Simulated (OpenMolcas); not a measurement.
# W³⁺ among point charges: CASSCF and CASPT2 levels and susceptibility, part 2 of 2

Aim: the splitting of the states of W³⁺ in the field of 5 point charges, its lowest levels with spin-orbit coupling and its magnetic susceptibility.

OpenMolcas 26.06; ANO-RCC-VTZP, DKH2, active space 3 electrons in 5 orbitals (5d), orbitals: per spin and parity. Surroundings: 5 point charges of -1 e arranged as a square pyramid (C4v), 2.13 Å from the ion, with the axial distance 2.045 Å. The steps go on from the part before.

## (6) CASPT2: IPEA 0.25, imaginary shift 0.1 (closed shells correlated: 4f 5s 5p)

Input file a.inp:

```
>>> COPY JOB001 $Project.JobIph
&CASPT2
Multistate=10 1 2 3 4 5 6 7 8 9 10
NoMult
Frozen=23
IPEA=0.25
Imaginary=0.1
MaxIter=60
WThr=0.0 0.3 0.05
PrWF=0.5
NoMix
>>> COPY JOB002 $Project.JobIph
&CASPT2
Multistate=40 1 2 3 4 5 6 7 8 9 10 11 12 13 14 15 16 17 18 19 20 21 22
23 24 25 26 27 28 29 30 31 32 33 34 35 36 37 38 39 40
NoMult
Frozen=23
IPEA=0.25
Imaginary=0.1
MaxIter=60
WThr=0.0 0.3 0.05
PrWF=0.5
NoMix
```

The log of the run:

```text
Orbital specifications:
      -----------------------

      Symmetry species                           1
                                                 a
      Frozen orbitals                           23
      Inactive orbitals                         11
      Active orbitals                            5
      Secondary orbitals                        65
      Deleted orbitals                           0
      Number of basis functions                104
Type of calculation                        SS-CASPT2
      Fock operator                              state-specific
      IPEA shift                                 0.25
      Real shift                                 0.00
      Imaginary shift                            0.10
      The input orbitals will be transformed to quasi-canonical
Reference energy:      -16129.4867116627
      E2 (Non-variational):      -1.1069403632
      Shift correction:          -0.0001501428
      E2 (Variational):          -1.1070905061
      Total energy:          -16130.5938021688
      Residual norm:              0.0000001567
      Reference weight:           0.90758
      Contributions to the CASPT2 correlation energy
      Active & Virtual Only:         -0.0135989207
      One Inactive Excited:          -0.1638812166
      Two Inactive Excited:          -0.9294602259
Reference energy:      -16129.4815682489
      E2 (Non-variational):      -1.1087878690
      Shift correction:          -0.0001759885
      E2 (Variational):          -1.1089638575
      Total energy:          -16130.5905321064
      Residual norm:              0.0000004215
      Reference weight:           0.90601
      Contributions to the CASPT2 correlation energy
      Active & Virtual Only:         -0.0144974046
      One Inactive Excited:          -0.1620202636
      Two Inactive Excited:          -0.9322702007
::    CASPT2 Root  1     Total energy: -16130.59380217
::    CASPT2 Root  2     Total energy: -16130.59053211
::    CASPT2 Root  3     Total energy: -16130.59053209
::    CASPT2 Root  4     Total energy: -16130.58674881
::    CASPT2 Root  5     Total energy: -16130.56423393
::    CASPT2 Root  6     Total energy: -16130.56179449
::    CASPT2 Root  7     Total energy: -16130.56179448
::    CASPT2 Root  8     Total energy: -16130.53088713
::    CASPT2 Root  9     Total energy: -16130.51280278
::    CASPT2 Root 10     Total energy: -16130.51280279
Orbital specifications:
      -----------------------

      Symmetry species                           1
                                                 a
      Frozen orbitals                           23
      Inactive orbitals                         11
      Active orbitals                            5
      Secondary orbitals                        65
      Deleted orbitals                           0
      Number of basis functions                104
Type of calculation                        SS-CASPT2
      Fock operator                              state-specific
      IPEA shift                                 0.25
      Real shift                                 0.00
      Imaginary shift                            0.10
      The input orbitals will be transformed to quasi-canonical
Reference energy:      -16129.4305441869
      E2 (Non-variational):      -1.1185904412
      Shift correction:          -0.0002907155
      E2 (Variational):          -1.1188811567
      Total energy:          -16130.5494253437
      Residual norm:              0.0000009630
      Reference weight:           0.90017
      Contributions to the CASPT2 correlation energy
      Active & Virtual Only:         -0.0257550613
      One Inactive Excited:          -0.1583937760
      Two Inactive Excited:          -0.9344416038
Reference energy:      -16129.4305441869
      E2 (Non-variational):      -1.1185904255
      Shift correction:          -0.0002907147
      E2 (Variational):          -1.1188811403
      Total energy:          -16130.5494253272
      Residual norm:              0.0000009630
      Reference weight:           0.90017
      Contributions to the CASPT2 correlation energy
      Active & Virtual Only:         -0.0257550457
      One Inactive Excited:          -0.1583937760
      Two Inactive Excited:          -0.9344416038
::    CASPT2 Root  1     Total energy: -16130.54942534
::    CASPT2 Root  2     Total energy: -16130.54942533
::    CASPT2 Root  3     Total energy: -16130.54544553
::    CASPT2 Root  4     Total energy: -16130.54485075
::    CASPT2 Root  5     Total energy: -16130.54359282
::    CASPT2 Root  6     Total energy: -16130.54359288
::    CASPT2 Root  7     Total energy: -16130.54284095
::    CASPT2 Root  8     Total energy: -16130.53936168
::    CASPT2 Root  9     Total energy: -16130.53676762
::    CASPT2 Root 10     Total energy: -16130.53711651
::    CASPT2 Root 11     Total energy: -16130.53711649
::    CASPT2 Root 12     Total energy: -16130.53479585
::    CASPT2 Root 13     Total energy: -16130.53437257
::    CASPT2 Root 14     Total energy: -16130.52611566
::    CASPT2 Root 15     Total energy: -16130.51955553
::    CASPT2 Root 16     Total energy: -16130.51955551
::    CASPT2 Root 17     Total energy: -16130.52319884
::    CASPT2 Root 18     Total energy: -16130.51076593
::    CASPT2 Root 19     Total energy: -16130.51043014
::    CASPT2 Root 20     Total energy: -16130.50319875
::    CASPT2 Root 21     Total energy: -16130.50319877
::    CASPT2 Root 22     Total energy: -16130.50284434
::    CASPT2 Root 23     Total energy: -16130.50125252
::    CASPT2 Root 24     Total energy: -16130.50125251
::    CASPT2 Root 25     Total energy: -16130.49012644
::    CASPT2 Root 26     Total energy: -16130.48231359
::    CASPT2 Root 27     Total energy: -16130.48035873
::    CASPT2 Root 28     Total energy: -16130.48035874
::    CASPT2 Root 29     Total energy: -16130.47877676
::    CASPT2 Root 30     Total energy: -16130.46978889
```

This run took 83 s in all on 1 thread of Arm Neoverse V1, shared host.

SS-CASPT2: lowest energy less the reference's lowest, -1.1071 hartree; reference weights 0.881 to 0.908.

States without spin-orbit coupling:

```csv
state,degeneracy,E (cm-1),free-ion L (%)
quartet,1,0,F (100)
quartet,2,718,F (96)
quartet,1,1548,F (60)
quartet,1,6489,F (100)
quartet,2,7025,F (97)
doublet,2,9740,D (30)
doublet,1,10613,G (60)
doublet,1,10744,H (49)
doublet,2,11020,G (59)
doublet,1,11185,G (76)
doublet,1,11948,G (74)
doublet,2,12441,G (48)
doublet,1,12518,G (86)
doublet,1,12950,H (66)
doublet,1,13043,H (56)
quartet,1,13808,P (60)
doublet,1,14855,D (56)
doublet,1,15496,P (75)
doublet,2,16295,H (38)
quartet,2,17777,P (93)
doublet,1,18224,D (45)
doublet,1,18298,D (67)
doublet,2,19885,H (73)
doublet,1,19963,H (48)
```

With spin-orbit coupling:

```
E (cm-1)  Degeneracy  2S+1               g
       0           2     4  0.22 1.23 1.23
    1410           2     4  0.67 0.67 1.14
    3330           2     4  0.12 2.78 2.78
    4430           2     4  1.10 3.09 3.09
    5100           2     4  0.65 0.65 1.72
    6430           2     4  0.96 4.74 4.74
    6760           2     4  1.40 3.64 3.64
    7880           2     4  0.73 3.31 3.31
    9100           2     4  2.07 2.23 2.23
   10530           2     4  1.21 1.21 3.71
   11210           2     4  0.66 1.64 1.64
   11830           2     4  2.27 3.11 3.11
   12010           2     2  2.47 2.47 4.19
   12550           2     4  3.15 3.15 5.15
   13580           2     2  0.40 0.40 2.59
   13840           2     2  0.81 2.64 2.64
   14660           2     2  1.42 1.77 1.77
   15040           2     2  1.51 2.32 2.32
   15710           2     2  2.07 2.42 2.42
   16050           2     2  1.26 2.31 2.31
   16410           2     2  1.34 4.04 4.04
   16910           2     2  0.24 3.38 3.38
   17520           2     2  0.21 0.21 0.65
   18050           2     2  0.30 0.30 2.27
```

Powder χT (cm³ K/mol): 0.10 at 2 K, 0.10 at 5 K, 0.10 at 10 K, 0.10 at 20 K, 0.10 at 50 K, 0.11 at 100 K, 0.12 at 150 K, 0.12 at 200 K, 0.13 at 250 K, 0.13 at 300 K.

## (7) The methods side by side

A. CASSCF
B. SS-CASPT2, IPEA 0.25, imaginary shift 0.1 (closed shells correlated: 4f 5s 5p)

```
method  ground state  first state of that spin (cm-1)  first gap with spin-orbit (cm-1)  χT at 300 K
     A       quartet                     quartet 1129                            1352.1         0.16
     B       quartet                    quartet 717.7                            1414.5         0.13
```

## (8) Outcome

What follows sums up all 2 parts.

| quantity | value |
| --- | --- |
| method | SS-CASPT2, IPEA 0.25, imaginary shift 0.1 (closed shells correlated: 4f 5s 5p) |
| spin-free ground state | quartet, 1-fold in its orbital part |
| first state of the same spin within the active space | quartet at 718 cm⁻¹ |
| lowest level | 2-fold, g = 0.22, 1.23, 1.23 |
| next level | 1414.5 cm⁻¹ |
| χT at 300 K | 0.13 cm³ K/mol |
| effective moment at 300 K | 1.04 μB |

Cost by method:

```
                                                 method  time of its own steps  time with the reference
                                              A. CASSCF                   26 s                     26 s
B. SS-CASPT2, IPEA 0.25, imaginary shift 0.1, +4f 5s 5p                   83 s                  1.8 min
```

Times are of one thread on a shared host.

**Reading.** The spin-free ground state (quartet) comes to 100 % from free-ion F terms and keeps the highest spin of the shell. χT at 300 K is 0.13, against 1.88 cm³ K/mol for the spin alone, so spin-orbit coupling lowers it. The field of point charges can differ much from that of real complexes. Point charges carry no covalency, so the field is a model and not that of real ligands.
